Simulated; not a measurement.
# SrSi3Ni (I4mm): a series of runs

One crystal, SrSi3Ni, is run at these levels: PBEsol, r2SCAN, revPBE; tasks: relaxation of cell and atoms.

Program: an electronic-structure code. These are calculated values, not measurements. Logs are shortened: lines on timing, memory, paths and dates and some standing lists are left out, and cuts for length are marked.

### 1 The crystal as given

The structure is tetragonal, space group I4mm (No. 107). The conventional cell has a = 4.172 Å, b = 4.172 Å, c = 9.782 Å, α = 90.00°, β = 90.00°, γ = 90.00°. Sr (site symmetry 4mm) has 12 Si at 3.10 to 3.22 Å and 5 Ni at 3.28 to 3.46 Å as nearest neighbours. Ni (site symmetry 4mm) has 5 Si at 2.33 to 2.37 Å as nearest neighbours. Around Si (site symmetry 2mm) lie 2 Ni at 2.33 Å and 2 Si at 2.56 Å. Si (site symmetry 4mm) has 1 Ni at 2.37 Å and 4 Si at 2.56 Å as nearest neighbours.

The cell comes from a database or a generator and needn't be the stable form of this composition.

### 2 Relaxation of cell and atoms, PBEsol, collinear spin, ferromagnetic start, target pressure 10 GPa, at which the enthalpy is minimised

File input.yaml:

```yaml
crystal:
  lattice:
    - [-2.08616947, 2.08616947, 4.89079699]
    - [2.08616947, -2.08616947, 4.89079699]
    - [2.08616947, 2.08616947, -4.89079699]
  atoms:
    - { symbol: Sr, position: [0.59889668, 0.59889668, 0.0] }
    - { symbol: Ni, position: [0.24478056, 0.24478056, 0.0], spin: 1.0 }
    - { symbol: Si, position: [0.84996343, 0.34996343, 0.5] }
    - { symbol: Si, position: [0.34996343, 0.84996343, 0.5] }
    - { symbol: Si, position: [0.00209488, 0.00209488, 0.0] }
hamiltonian:
  xc: pbesol
  pseudopotentials: { kind: paw }
magnetization:
  spin_polarized: true
kpoints:
  mp_grid: { grid: [7, 7, 7] }
scf:
  occupations: { method: fermi_dirac, width: 0.05 }
output:
  forces: true
  stress: true
  eigenvalues: true
  write_density: true
  write_potential: true
  elf: true
  volumetric_format: npy
relax:
  f_tol: 0.01
  max_steps: 40
  cell: { stress_tol: 0.05, p_target: 10.0 }
```

Potentials or basis: built-in PAW.

Command:

```sh
$ dft run input.yaml --threads 2 --pin off --max-ram 5632MiB --backend cpu --events-out ev --progress --plain --runs-dir out
```

What it wrote:

```text
Warning: RAYON_NUM_THREADS=2 ignored (pool sized by the plan → 2); use --threads N
Engine: dft, aarch64-unknown-linux-gnu
Pseudopotentials: kind: paw
Pseudopotential: Sr, paw, valence charge 10, recommended cutoff 420 eV (normal), Sr.paw
Pseudopotential: Ni, paw, valence charge 18, recommended cutoff 420 eV (normal), Ni.paw
Pseudopotential: Si, paw, valence charge 4, recommended cutoff 420 eV (normal), Si.paw
Functional definition: PBEsol
  exchange = pbesol_x
  correlation = pbesol_c
Crystal: 5 atoms, lattice volume = 85.141 Å³
Basis set: ecut = 420 eV, 1661 PW (Γ), exchange–correlation on 80×80×80 points (8 copies of the dense FFT grid, shifted against one another)
Bands: 26, of which v1, the nominal top of the filled ones, is band 20 counted from 1 (19 counted from 0)
Symmetry: 8 space group operations
Space group: I4mm (ITA 107), of the structure as read, at distance tolerance 4.4e-5 Å
Magnetic group: BNS 107.227 (UNI 887), of the structure as read, at distance tolerance 4.4e-5 Å
k-points: 40 of 343 (time reversal used)
Non-local potential: Sr, projectors of the file, l = 0: 3, l = 1: 2, l = 2: 2
Non-local potential: Ni, projectors of the file, l = 0: 3, l = 1: 2, l = 2: 3, l = 3: 1
Non-local potential: Si, projectors of the file, l = 0: 2, l = 1: 2, l = 2: 2
PAW form: soft (Blöchl's): semilocal exchange-correlation on the pseudo side does not see the compensation charge
PAW frozen core: Sr, regenerated for the run's functional, and the local potential with it (the file was generated under x = pbe(κ = 0.804, μ = 0.2195149727645171), c = pbe(β = 0.06672455060314922))
PAW frozen core: Ni, regenerated for the run's functional, and the local potential with it (the file was generated under x = pbe(κ = 0.804, μ = 0.2195149727645171), c = pbe(β = 0.06672455060314922))
PAW frozen core: Si, regenerated for the run's functional, and the local potential with it (the file was generated under x = pbe(κ = 0.804, μ = 0.2195149727645171), c = pbe(β = 0.06672455060314922))
PAW one-centre angular grid: Sr, 110 points (default); XC on 64 Gauss nodes
PAW one-centre angular grid: Ni, 590 points (default); XC on 64 Gauss nodes
PAW one-centre angular grid: Si, 110 points (default); XC on 64 Gauss nodes
Initial density: superposition of atomic densities (chi_scale 0.1, normalization cell, long waves kept (reshape's long-wave potential 0.00 eV rms))
Starting moments: Σ|m| = 1 μB on 1 of 5 sites
Initial wavefunctions: pseudopotential atomic-orbital guess
Functional: x = pbesol(κ = 0.804, μ = 0.12345679012345678), c = pbesol(β = 0.046)
SCF iter   1: F=—  HF=-11166.811422 eV  |F-HF|=—  |Δ(HF+E_count)|=         —  Δρ=9.45e-2 (↑9.45e-2 ↓6.58e-2)  dr2=1.60e1  dr2_m=1.84e-1  M=0.386 μB ∫|m|=0.905 μB  β_m=0.30  ethr=3.10e-3  ⟨swp⟩=7.6  Hψ=11535  notcnv=0
Mixer restart at iter 1: flushing history
preconditioner: auto → Kerker (q_TF=auto, 2.406 Å⁻¹)  [metal: Δε(μ)=0.010 eV  Ē_g=9.408 eV  σ=0.050 eV  W_gap=0.05  n_scr=14 (ndim 8)  ℏωp=22.0 eV  f_vac=0.000  D(μ)=1.87/eV (n_scr^D=10)]
spin=Collinear: Kerker preconditioning applied to the charge; magnetization (m = ρ↑ − ρ↓) channel mixes plain (no charge-response kernel on spin).
SCF iter   2: F=—  HF=-11162.223345 eV  |F-HF|=—  |Δ(HF+E_count)|=    4.59e0  Δρ=4.61e-2 (↑1.52e-2 ↓4.61e-2)  dr2=2.00e0  dr2_m=2.89e-1  M=0.243 μB ∫|m|=0.675 μB  β_m=0.27  ethr=3.10e-3  ⟨swp⟩=3.9  Hψ=5979  notcnv=0  defer=57
SCF iter   3: F=—  HF=-11162.944107 eV  |F-HF|=—  |Δ(HF+E_count)|=   7.21e-1  Δρ=2.45e-2 (↑1.62e-2 ↓2.45e-2)  dr2=5.43e-1  dr2_m=2.40e-1  M=0.222 μB ∫|m|=0.636 μB  β_m=0.34  ethr=3.10e-3  ⟨swp⟩=2.0  Hψ=3822  notcnv=0  defer=61
SCF iter   4: F=—  HF=-11163.870759 eV  |F-HF|=—  |Δ(HF+E_count)|=   9.27e-1  Δρ=2.72e-2 (↑5.86e-3 ↓2.72e-2)  dr2=6.00e-1  dr2_m=1.69e-1  M=0.112 μB ∫|m|=0.383 μB  β_m=0.26  ethr=1.36e-3  ⟨swp⟩=2.6  Hψ=3178  notcnv=0  defer=61
SCF iter   5: F=—  HF=-11164.331997 eV  |F-HF|=—  |Δ(HF+E_count)|=   4.61e-1  Δρ=1.54e-2 (↑1.54e-2 ↓4.16e-3)  dr2=1.13e-1  dr2_m=5.81e-2  M=0.053 μB ∫|m|=0.222 μB  β_m=0.71  ethr=1.36e-3  ⟨swp⟩=3.0  Hψ=3924  notcnv=0  defer=68
SCF iter   6: F=—  HF=-11164.346453 eV  |F-HF|=—  |Δ(HF+E_count)|=         —  Δρ=3.19e-3 (↑3.19e-3 ↓2.25e-3)  dr2=2.14e-2  dr2_m=3.22e-4  M=-0.003 μB ∫|m|=0.016 μB  β_m=0.71  ethr=2.83e-4  ⟨swp⟩=3.1  Hψ=3952  notcnv=0  defer=67
Mixer restart at iter 6: flushing history
SCF iter   7: F=—  HF=-11164.356109 eV  |F-HF|=—  |Δ(HF+E_count)|=   9.66e-3  Δρ=3.60e-3 (↑2.91e-3 ↓3.60e-3)  dr2=1.86e-2  dr2_m=1.07e-4  M=-0.001 μB ∫|m|=0.008 μB  β_m=0.54  ethr=5.36e-5  ⟨swp⟩=2.0  Hψ=4186  notcnv=0  defer=70
SCF iter   8: F=—  HF=-11164.350309 eV  |F-HF|=—  |Δ(HF+E_count)|=   5.80e-3  Δρ=1.56e-3 (↑1.56e-3 ↓1.03e-3)  dr2=5.50e-3  dr2_m=7.54e-5  M=-0.001 μB ∫|m|=0.008 μB  β_m=0.53  ethr=4.65e-5  ⟨swp⟩=2.0  Hψ=4145  notcnv=0  defer=71
SCF iter   9: F=—  HF=-11164.350265 eV  |F-HF|=—  |Δ(HF+E_count)|=   4.44e-5  Δρ=3.08e-4 (↑3.08e-4 ↓1.47e-4)  dr2=2.02e-4  dr2_m=2.13e-5  M=-0.001 μB ∫|m|=0.004 μB  β_m=0.76  ethr=1.38e-5  ⟨swp⟩=1.7  Hψ=2595  notcnv=0  defer=71
SCF iter  10: F=—  HF=-11164.350260 eV  |F-HF|=—  |Δ(HF+E_count)|=   4.88e-6  Δρ=1.19e-4 (↑1.19e-4 ↓4.71e-5)  dr2=2.28e-5  dr2_m=3.16e-6  M=-0.000 μB ∫|m|=0.001 μB  β_m=0.87  ethr=5.04e-7  ⟨swp⟩=2.3  Hψ=2630  notcnv=0  defer=71
SCF iter  11: F=—  HF=-11164.350261 eV  |F-HF|=—  |Δ(HF+E_count)|=   9.53e-7  Δρ=3.56e-5 (↑3.56e-5 ↓1.56e-5)  dr2=2.26e-6  dr2_m=9.78e-8  M=-0.000 μB ∫|m|=0.000 μB  β_m=0.93  ethr=5.70e-8  ⟨swp⟩=2.1  Hψ=2750  notcnv=0  defer=71
SCF iter  12: F=—  HF=-11164.350261 eV  |F-HF|=—  |Δ(HF+E_count)|=   1.73e-7  Δρ=2.26e-6 (↑2.26e-6 ↓2.09e-6)  dr2=2.22e-8  dr2_m=7.59e-11  M=-0.000 μB ∫|m|=0.000 μB  β_m=0.97  ethr=5.65e-9  ⟨swp⟩=2.0  Hψ=2703  notcnv=0  defer=71
[... 80 lines left out ...]
SCF iter   3: F=—  HF=-11164.176750 eV  |F-HF|=—  |Δ(HF+E_count)|=   3.80e-7  Δρ=1.40e-5 (↑1.40e-5 ↓1.40e-5)  dr2=1.61e-7  dr2_m=3.66e-13  M=-0.000 μB ∫|m|=0.000 μB  β_m=0.39  ethr=1.12e-9  ⟨swp⟩=2.0  Hψ=3680  notcnv=0
SCF iter   4: F=—  HF=-11164.176750 eV  |F-HF|=—  |Δ(HF+E_count)|=   6.11e-8  Δρ=4.83e-6 (↑4.83e-6 ↓4.82e-6)  dr2=1.99e-8  dr2_m=1.51e-14  M=-0.000 μB ∫|m|=0.000 μB  β_m=0.69  ethr=4.03e-10  ⟨swp⟩=2.0  Hψ=2771  notcnv=0
SCF iter   5: F=—  HF=-11164.176750 eV  |F-HF|=—  |Δ(HF+E_count)|=   6.07e-8  Δρ=2.22e-6 (↑2.22e-6 ↓2.22e-6)  dr2=7.40e-9  dr2_m=9.05e-15  M=-0.000 μB ∫|m|=0.000 μB  β_m=0.79  ethr=4.98e-11  ⟨swp⟩=2.0  Hψ=3598  notcnv=0
SCF iter   6: F=—  HF=-11164.176751 eV  |F-HF|=—  |Δ(HF+E_count)|=   1.59e-8  Δρ=1.35e-6 (↑1.35e-6 ↓1.35e-6)  dr2=4.83e-9  dr2_m=1.31e-15  M=-0.000 μB ∫|m|=0.000 μB  β_m=0.90  ethr=1.85e-11  ⟨swp⟩=2.0  Hψ=2768  notcnv=0
SCF iter   7: F=—  HF=-11164.176751 eV  |F-HF|=—  |Δ(HF+E_count)|=   4.51e-9  Δρ=6.50e-7 (↑6.50e-7 ↓6.50e-7)  dr2=9.82e-10  dr2_m=1.55e-16  M=0.000 μB ∫|m|=0.000 μB  β_m=0.95  ethr=1.21e-11  ⟨swp⟩=2.0  Hψ=2872  notcnv=0
SCF iter   8: F=—  HF=-11164.176751 eV  |F-HF|=—  |Δ(HF+E_count)|=  3.53e-10  Δρ=8.66e-8 (↑8.66e-8 ↓8.65e-8)  dr2=1.34e-11  dr2_m=9.14e-17  M=0.000 μB ∫|m|=0.000 μB  β_m=0.97  ethr=2.46e-12  ⟨swp⟩=2.0  Hψ=2880  notcnv=0
SCF iter   9: F=-11164.176751 eV  HF=-11164.176751 eV  |F-HF|=5.46e-12  |Δ(HF+E_count)|=  1.82e-12  Δρ=3.67e-8 (↑3.67e-8 ↓3.67e-8)  dr2=3.08e-12  dr2_m=2.38e-18  M=0.000 μB ∫|m|=0.000 μB  ethr=1.00e-12  ⟨swp⟩=5.0  Hψ=9589  notcnv=0
the starting moments were not kept: the SCF closed with an absolute magnetisation of 2.0e-9 μB, where they sum to 1 μB in size (1 site). That is at most 0.1 of that sum. Measured as dr2_m measures the in/out step, that magnetisation stands 2.4e-19 eV from none, at or under the dr2_threshold of 5.0e-11 eV: it is no larger than a step whose dr2_m would equal this threshold.
SCF 6 converged in 9 iterations: F = -11164.176751 eV  dr2 = 3.08e-12
relax step   6: F+E_penalty+E_count = -11164.17675051 eV  Δ(F+E_penalty+E_count) = +1.072e-3 eV  max|allowed force component| = 1.091e-3 eV/Å  Δτ_max = 0.0000 Å  P = +10.000 GPa  Ω = 76.641 Å³  stress off target by 1.24e-3 GPa  SCF on the basis re-selected at this cell (its energy is not comparable with the rows above)  (9 SCF iters)
basis re-selected at this cell: Δ(F+E_penalty+E_count) = +1.072e-3 eV, ΔP = -0.010 GPa vs the last step (what re-selecting the basis moved, of the pressure what is left beyond the Pulay correction that the steps carried, after the strain that the cell walked since its last selection, with what the two solves' SCF thresholds leave and, on support functions, any second-order correction that the steps lacked; it is no measure of the basis error at this ecutwfc). This SCF's stress stands 1.24e-3 GPa from its target on what of the cell is left free (relax.cell.stress_tol is 5.00e-2 GPa) and its largest allowed force component is 1.09e-3 eV/Å (relax.f_tol is 1.00e-2 eV/Å): within both
SCF converged after 9 iterations
Magnetization: 0.0000 μB (20.0000 up, 20.0000 down)
Absolute magnetization: 0.0000 μB (∫|ρ↑−ρ↓|, with the PAW one-centre terms)
Spin contamination: 0.0000 ħ² per cell (⟨S²⟩ above its minimum at these occupations)
Per-site moments (μB) at R_I (Å): [(-4.590071197080523e-11, 1.2267057655253497), (-1.0391890770051836e-10, 0.9267717709080175), (3.043916930907574e-11, 0.9301228653234022), (3.043945539867348e-11, 0.9301228653234022), (3.3944477167318984e-10, 0.9267717709080175)]
Free energy (F): -11164.176751 eV
Harris-Foulkes:  -11164.176751 eV  (|F-HF|=5.46e-12)
Internal energy: -11164.166375 eV  (E = F + TS)
E sigma→0 (E₀):  -11164.171563 eV
Entropy (-TS):   -0.010375 eV (-2.075 meV/atom)
Fermi energy:    12.331219 eV
--- Per-component energies (eV) ---
  E_band       = -368.427223
  E_kinetic    = 666.186219
  E_local      = -5753.647604  (includes V_loc(G=0)·N_el)
  E_nonlocal   = 913.669143
  E_hartree    = 2398.684508
  E_xc         = -429.272655
  E_vxc        = -423.312697  (∫ρ·V_xc dr)
  E_paw        = -5733.852740  (= ΣΔE_a)
  E_vpaw       = -568.691619  (= ΣTr[D̂ρ^β])
  E_aug_tail   = 0.000486  (compensation charges beyond the density's cutoff)
  E_ewald      = -3226.360050
  E_core_change = 0.426318  (= ΣΔE_core)
  E_smearing   = -0.010375  (= −TS)
  E_closure    = 0.000000  (closes the sum)
  Σ components = -11164.176751   (vs F -11164.176751, Δ=0.00e0)
--- Forces (eV/Å), atoms counted from 1 ---
  atom   1  Sr    -0.00000000     0.00000000    -0.00042550
  atom   2  Ni     0.00000000     0.00000000    -0.00027117
  atom   3  Si    -0.00000000     0.00000000     0.00089391
  atom   4  Si     0.00000000     0.00000000     0.00089391
  atom   5  Si    -0.00000000     0.00000000    -0.00109115
  max |Σ_I F_I| component: 1.63e-8 eV/Å
--- Stress (GPa, compression-positive) ---
       10.001236       0.000000      -0.000000
        0.000000      10.001236       0.000000
       -0.000000      -0.000000       9.998918
  P = ⅓ Tr σ = 10.0005 GPa (100.005 kbar)
--- Band table (eV; the first three rows and the last of 80) ---
  k-point 0 ↑: bands = ["-91.1736", "-51.7328", "-51.7328", "-51.6961", "-21.8849", "-4.3282", "-4.0411", "-4.0411", "-0.1693", "5.9630", "7.0765", "7.5337", "7.5337", "8.0032", "9.6520", "9.6988", "9.7759", "10.4805", "10.4805", "12.8141", "12.8141", "13.2061", "13.2402", "16.3183", "17.6330", "17.6330"]
  k-point 1 ↑: bands = ["-91.1736", "-51.7328", "-51.7328", "-51.6961", "-21.8786", "-4.3110", "-4.1409", "-4.0967", "0.2613", "5.7395", "5.8305", "7.1571", "8.2932", "8.5727", "9.4730", "9.6721", "9.9758", "10.6454", "10.9788", "11.2139", "12.1855", "13.9453", "14.9114", "15.4352", "17.2201", "17.6514"]
  k-point 2 ↑: bands = ["-91.1736", "-51.7330", "-51.7330", "-51.6960", "-21.8648", "-4.3062", "-4.2614", "-4.2190", "1.3585", "4.5207", "5.2800", "7.0767", "8.3717", "8.7335", "8.9887", "9.5938", "10.0260", "10.0584", "10.4291", "10.6881", "14.0072", "14.5767", "15.6702", "16.8392", "17.1428", "17.2450"]
  k-point 39 ↓: bands = ["-91.1736", "-51.7328", "-51.7328", "-51.6961", "-21.8802", "-4.5184", "-4.1329", "-4.0429", "0.9586", "4.1106", "5.9979", "7.9908", "8.0050", "8.6767", "9.5711", "9.5909", "9.9171", "10.6941", "12.5655", "12.7503", "13.5604", "13.9070", "15.0364", "15.1503", "15.3246", "15.9130"]
--- Relaxed structure (5 steps of the walk, 5 accepted, 1 SCFs on fresh bases) ---
  F+E_penalty+E_count = -11164.17675051 eV   max|allowed force component| = 1.091e-3 eV/Å   (the final SCF, on the basis selected at the relaxed cell)
  cell:  # Å, volume = 76.6414 Å³
    - [-2.008488397781877, 2.008488397781877, 4.749687071707552]
    - [2.008488397781877, -2.008488397781877, 4.749687071707552]
    - [2.008488397781877, 2.008488397781877, -4.749687071707552]
  atoms:
    - { symbol: Sr, position: [0.5982472714229689, 0.5982472714229689, -1.1132750863061358e-33] }
    - { symbol: Ni, position: [0.24204862818475778, 0.24204862818475778, 1.98065843386259e-33] }
    - { symbol: Si, position: [0.849933408600944, 0.349933408600944, 0.49999999999999994] }
    - { symbol: Si, position: [0.349933408600944, 0.849933408600944, 0.49999999999999994] }
    - { symbol: Si, position: [0.00553626319038529, 0.00553626319038529, -1.8726839944660585e-33] }
```

Wall time 82 s (2 threads of Arm Neoverse V2, shared host); peak memory 0.47 GiB.

Results:

```
Free energy                                            : -11164.1768 eV
Relaxed volume                                         : 15.33 Å³/atom
Relaxed cell                                           : a = 5.534 Å, b = 5.534 Å, c = 5.534 Å, α = 137.44°, β = 137.44°, γ = 61.76°
Space group after relaxing (to 0.05 Å)                 : I4mm (No. 107)
Energy change on relaxing (the enthalpy is what falls) : +34.7 meV/atom
Ionic steps                                            : 6
Pressure after relaxing                                : 10.0 GPa
Band gap on the k mesh                                 : none (metal or under the smearing width)
Net moment                                             : 0.00 μB per cell
Absolute moment                                        : 0.00 μB per cell
```

Step by step:
| step | energy change (eV) | largest force (eV/Å) | volume (Å³) |
| --- | --- | --- | --- |
| 1 | 0.0000 | 0.2952 | 85.14 |
| 2 | 0.1872 | 0.3210 | 76.52 |
| 3 | 0.1727 | 0.1158 | 76.66 |
| 4 | 0.1708 | 0.0323 | 76.67 |
| 5 | 0.1724 | 0.0008 | 76.64 |
| 6 | 0.1735 | 0.0011 | 76.64 |

Final structure:
```
Sr Ni Si
1.0
    -2.00849    2.00849    4.74969
     2.00849   -2.00849    4.74969
     2.00849    2.00849   -4.74969
Sr Ni Si
1 1 3
Direct
  0.59825 0.59825 0.00000
  0.24205 0.24205 0.00000
  0.84993 0.34993 0.50000
  0.34993 0.84993 0.50000
  0.00554 0.00554 0.00000
```

Caveat: the plane-wave basis is chosen anew once the cell has moved, so the energies of steps on either side of that aren't comparable; the PAW data sets come from PBE, with cores solved anew for the run's functional, which leaves a small shift of forces and pressure; the starting moments weren't kept.

### 3 Relaxation of cell and atoms, r2SCAN, collinear spin, ferromagnetic start

input.yaml, as its differences from that of step 2:

```diff
@@ -12,3 +12,3 @@
 hamiltonian:
-  xc: pbesol
+  xc: r2scan
   pseudopotentials: { kind: paw }
@@ -24,6 +24,2 @@
   eigenvalues: true
-  write_density: true
-  write_potential: true
-  elf: true
-  volumetric_format: npy
 relax:
@@ -31,2 +27,2 @@
   max_steps: 40
-  cell: { stress_tol: 0.05, p_target: 10.0 }
+  cell: { stress_tol: 0.05 }
```

Potentials or basis: built-in PAW.

Command:

```sh
$ dft run input.yaml --threads 2 --pin off --max-ram 5632MiB --backend cpu --events-out ev --progress --plain --runs-dir out
```

It took 3.3 min on 2 threads of Arm Neoverse V1, shared host; peak memory 0.89 GiB.

It converged, with:

```yaml
Free_energy: -11319.8603 eV
Relaxed_volume: 17.01 Å³/atom
Relaxed_cell: a = 5.724 Å, b = 5.724 Å, c = 5.724 Å, α = 137.37°, β = 137.37°, γ = 61.87°
Space_group_after_relaxing_to_0.05_Å: I4mm (No. 107)
Energy_gained_by_relaxing: 0.4 meV/atom
Ionic_steps: 5
Pressure_after_relaxing: 0.0 GPa
Band_gap_on_the_k_mesh: none (metal or under the smearing width)
Net_moment: 0.00 μB per cell
Absolute_moment: 0.00 μB per cell
```

Forces on the atoms (eV/Å):
```
Sr   0.000  0.000  0.000
Ni   0.000  0.000 -0.002
Si   0.000  0.000  0.000
Si   0.000  0.000  0.000
Si   0.000  0.000  0.002
```

Step by step:
```tsv
step	energy change (eV)	largest force (eV/Å)	volume (Å³)
1	0.0000	0.1486	85.14
2	-0.0021	0.0143	85.07
3	-0.0022	0.0134	85.04
4	-0.0022	0.0022	85.03
5	-0.0022	0.0023	85.03
```

Final structure:
```
CELL_PARAMETERS angstrom
-2.08066 2.08066 4.91022
2.08066 -2.08066 4.91022
2.08066 2.08066 -4.91022
ATOMIC_POSITIONS crystal
Sr 0.59866 0.59866 0.00000
Ni 0.24451 0.24451 0.00000
Si 0.84956 0.34956 0.50000
Si 0.34956 0.84956 0.50000
Si 0.00340 0.00340 0.00000
```

Levels at points of the mesh, in eV from the Fermi level:
Spin up:
| k point | band 16 | band 17 | band 18 | band 19 | band 20 | band 21 | band 22 | band 23 | band 24 | band 25 |
| --- | --- | --- | --- | --- | --- | --- | --- | --- | --- | --- |
| (0.00, 0.00, 0.00) | -2.43 | -2.24 | -1.66 | -1.66 | 0.39 | 0.39 | 0.94 | 0.96 | 4.26 | 5.20 |
Spin down:
| k point | band 18 | band 19 | band 20 | band 21 | band 22 | band 23 |
| --- | --- | --- | --- | --- | --- | --- |
| (0.00, 0.00, 0.00) | -1.66 | -1.66 | 0.39 | 0.39 | 0.94 | 0.96 |

Caveat: the magnetic or orbital state may not be the lowest; the plane-wave basis is chosen anew once the cell has moved, so the energies of steps on either side of that aren't comparable; the PAW data sets come from PBE, with cores solved anew for the run's functional, which leaves a small shift of forces and pressure; the starting moments weren't kept.

(Part 1 of 2 ends here.)
